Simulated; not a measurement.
# GaN: a N vacancy

What does a N vacancy do to the electrons of GaN? The defect is relaxed in a supercell and its densities are compared with the perfect crystal's.

The COD entry's cell or inner coordinates are ideal or old and differ from later refinements, so a difference from it is no clean test against experiment.

Program: an electronic-structure code. Level of theory: DFT PBE, scalar-relativistic, plane waves, PAW. These are calculated values, not measurements.

## 1. The structure to begin with

It takes space group P6_3mc (No. 186, hexagonal). The conventional cell has a = 3.180 Å, b = 3.180 Å, c = 5.166 Å, α = 90.00°, β = 90.00°, γ = 120.00°. Ga (site symmetry 3m) is surrounded by 4 N at 1.94 to 1.95 Å. N (site symmetry 3m) is surrounded by 4 Ga at 1.94 to 1.95 Å.

As a file:

```
CELL_PARAMETERS angstrom
-4.77000 2.75396 5.16600
4.77000 -2.75396 5.16600
4.77000 8.26188 -5.16600
ATOMIC_POSITIONS crystal
Ga 0.83333 0.16667 0.00000
Ga 0.33333 0.66667 0.00000
Ga 0.16667 0.00000 0.16667
Ga 0.66667 0.50000 0.16667
Ga 0.50000 0.83333 0.33333
Ga 0.00000 0.33333 0.33333
Ga 0.83333 0.66667 0.50000
Ga 0.33333 0.16667 0.50000
Ga 0.16667 0.50000 0.66667
Ga 0.66667 0.00000 0.66667
Ga 0.50000 0.33333 0.83333
Ga 0.00000 0.83333 0.83333
Ga 0.41667 0.08333 0.00000
Ga 0.91667 0.58333 0.00000
Ga 0.75000 0.91667 0.16667
Ga 0.25000 0.41667 0.16667
Ga 0.08333 0.75000 0.33333
Ga 0.58333 0.25000 0.33333
Ga 0.41667 0.58333 0.50000
Ga 0.91667 0.08333 0.50000
Ga 0.75000 0.41667 0.66667
Ga 0.25000 0.91667 0.66667
Ga 0.08333 0.25000 0.83333
Ga 0.58333 0.75000 0.83333
N 0.02083 0.35417 0.00000
N 0.52083 0.85417 0.00000
N 0.35417 0.18750 0.16667
N 0.85417 0.68750 0.16667
N 0.68750 0.02083 0.33333
N 0.18750 0.52083 0.33333
N 0.02083 0.85417 0.50000
N 0.52083 0.35417 0.50000
N 0.35417 0.68750 0.66667
N 0.85417 0.18750 0.66667
N 0.68750 0.52083 0.83333
N 0.18750 0.02083 0.83333
N 0.60417 0.27083 0.00000
N 0.10417 0.77083 0.00000
N 0.93750 0.10417 0.16667
N 0.43750 0.60417 0.16667
N 0.27083 0.93750 0.33333
N 0.77083 0.43750 0.33333
N 0.60417 0.77083 0.50000
N 0.10417 0.27083 0.50000
N 0.93750 0.60417 0.66667
N 0.43750 0.10417 0.66667
N 0.27083 0.43750 0.83333
N 0.77083 0.93750 0.83333
```

The runs take a perfect supercell of 48 atoms; the defect goes to fractional position (0.021, 0.354, 0.000).

## 2. The perfect supercell

input.yaml reads:

```yaml
crystal:
  lattice:
    - [-4.77, 2.753961, 5.166]
    - [4.77, -2.753961, 5.166]
    - [4.77, 8.261882, -5.166]
  atoms:
    - { symbol: Ga, position: [0.833333, 0.166667, 0.0] }
    - { symbol: Ga, position: [0.333333, 0.666667, 0.0] }
    - { symbol: Ga, position: [0.166666, 0.0, 0.166667] }
    - { symbol: Ga, position: [0.666666, 0.5, 0.166667] }
    - { symbol: Ga, position: [0.5, 0.833334, 0.333333] }
    - { symbol: Ga, position: [0.0, 0.333334, 0.333333] }
    - { symbol: Ga, position: [0.833333, 0.666667, 0.5] }
    - { symbol: Ga, position: [0.333333, 0.166667, 0.5] }
    - { symbol: Ga, position: [0.166666, 0.5, 0.666667] }
    - { symbol: Ga, position: [0.666666, 0.0, 0.666667] }
    - { symbol: Ga, position: [0.5, 0.333334, 0.833333] }
    - { symbol: Ga, position: [0.0, 0.833334, 0.833333] }
    - { symbol: Ga, position: [0.416667, 0.083333, 0.0] }
    - { symbol: Ga, position: [0.916667, 0.583333, 0.0] }
    - { symbol: Ga, position: [0.75, 0.916666, 0.166667] }
    - { symbol: Ga, position: [0.25, 0.416666, 0.166667] }
    - { symbol: Ga, position: [0.083334, 0.75, 0.333333] }
    - { symbol: Ga, position: [0.583334, 0.25, 0.333333] }
    - { symbol: Ga, position: [0.416667, 0.583333, 0.5] }
    - { symbol: Ga, position: [0.916667, 0.083333, 0.5] }
    - { symbol: Ga, position: [0.75, 0.416666, 0.666667] }
    - { symbol: Ga, position: [0.25, 0.916666, 0.666667] }
    - { symbol: Ga, position: [0.083334, 0.25, 0.833333] }
    - { symbol: Ga, position: [0.583334, 0.75, 0.833333] }
    - { symbol: "N", position: [0.020833, 0.354167, 0.0] }
    - { symbol: "N", position: [0.520833, 0.854167, 0.0] }
    - { symbol: "N", position: [0.354166, 0.1875, 0.166667] }
    - { symbol: "N", position: [0.854166, 0.6875, 0.166667] }
    - { symbol: "N", position: [0.6875, 0.020834, 0.333333] }
    - { symbol: "N", position: [0.1875, 0.520834, 0.333333] }
    - { symbol: "N", position: [0.020833, 0.854167, 0.5] }
    - { symbol: "N", position: [0.520833, 0.354167, 0.5] }
    - { symbol: "N", position: [0.354166, 0.6875, 0.666667] }
    - { symbol: "N", position: [0.854166, 0.1875, 0.666667] }
    - { symbol: "N", position: [0.6875, 0.520834, 0.833333] }
    - { symbol: "N", position: [0.1875, 0.020834, 0.833333] }
    - { symbol: "N", position: [0.604167, 0.270833, 0.0] }
    - { symbol: "N", position: [0.104167, 0.770833, 0.0] }
    - { symbol: "N", position: [0.9375, 0.104166, 0.166667] }
    - { symbol: "N", position: [0.4375, 0.604166, 0.166667] }
    - { symbol: "N", position: [0.270834, 0.9375, 0.333333] }
    - { symbol: "N", position: [0.770834, 0.4375, 0.333333] }
    - { symbol: "N", position: [0.604167, 0.770833, 0.5] }
    - { symbol: "N", position: [0.104167, 0.270833, 0.5] }
    - { symbol: "N", position: [0.9375, 0.604166, 0.666667] }
    - { symbol: "N", position: [0.4375, 0.104166, 0.666667] }
    - { symbol: "N", position: [0.270834, 0.4375, 0.833333] }
    - { symbol: "N", position: [0.770834, 0.9375, 0.833333] }
basis:
  ecutwfc: 420
  fft_grid_basis: typed
kpoints:
  mp_grid: { grid: [2, 2, 2] }
hamiltonian:
  xc: pbe
  pseudopotentials: { kind: paw }
scf:
  occupations: { method: gaussian, width: 0.05 }
output:
  forces: true
  stress: false
  eigenvalues: true
  bader: false
  write_density: true
  volumetric_format: npy
```

The run is started by

```bash
$ dft run input.yaml --threads 8 --pin off --max-ram 16384MiB --backend cpu --events-out ev --progress --plain --runs-dir out
```

The program printed (excerpt; [...] marks lines left out):

```text
Warning: the atoms were moved onto the symmetric positions of the space group found under crystal.symmetry.tolerance 1.0e-5 (fractional; no operation is sought that the atoms, as they stand in a round, miss by more than twice it, and no atom is moved by as much as it), and the run uses [...]
Warning: RAYON_NUM_THREADS=8 ignored (pool sized by the plan → 8); use --threads N
[...]
Pseudopotentials: kind: paw
Pseudopotential: Ga, paw, valence charge 13, recommended cutoff 420 eV (normal), Ga.paw
Pseudopotential: N, paw, valence charge 5, recommended cutoff 420 eV (normal), N.paw
Functional definition: PBE
[...]
Crystal: 48 atoms, lattice volume = 542.901 Å³
Basis set: ecut = 420 eV, 10589 PW (Γ), exchange–correlation on 108×108×150 points (8 copies of the dense FFT grid, shifted against one another)
[...]
SCF iter   1: F=—  HF=-100029.517958 eV  |F-HF|=—  |Δ(HF+E_count)|=         —  Δρ=8.18e-4  dr2=1.87e-3  ethr=1.77e-3  ⟨swp⟩=5.8  Hψ=4628  notcnv=0  defer=34
[...]
SCF iter   6: F=-100029.524318 eV  HF=-100029.524318 eV  |F-HF|=4.66e-8  |Δ(HF+E_count)|=   2.52e-6  Δρ=3.87e-6  dr2=5.75e-8  ethr=2.31e-11  ⟨swp⟩=7.4  Hψ=5618  notcnv=0
[...]
SCF converged after 6 iterations
Free energy (F): -100029.524318 eV
[...]
E sigma→0 (E₀):  -100029.524318 eV
Fermi energy:    10.835394 eV
[...]
--- Forces (eV/Å), atoms counted from 1 ---
  atom   1  Ga     0.00134698    -0.00077768    -0.13712258
  atom   2  Ga     0.00134698    -0.00077768    -0.13712258
  atom   3  Ga     0.00134698    -0.00077768    -0.13712258
  atom   4  Ga     0.00134698    -0.00077768    -0.13712258
  atom   5  Ga     0.00134698    -0.00077768    -0.13712258
  atom   6  Ga     0.00134698    -0.00077768    -0.13712258
  atom   7  Ga     0.00134698    -0.00077768    -0.13712258
  atom   8  Ga     0.00134698    -0.00077768    -0.13712258
[...]
--- Band table (eV; the first three rows and the last of 5) ---
[...]
```

It took 3.9 s on 8 threads of Intel Xeon 6975P-C (Granite Rapids), shared host; peak memory 3.4 GiB.

(Part 1 of 4 ends here.)
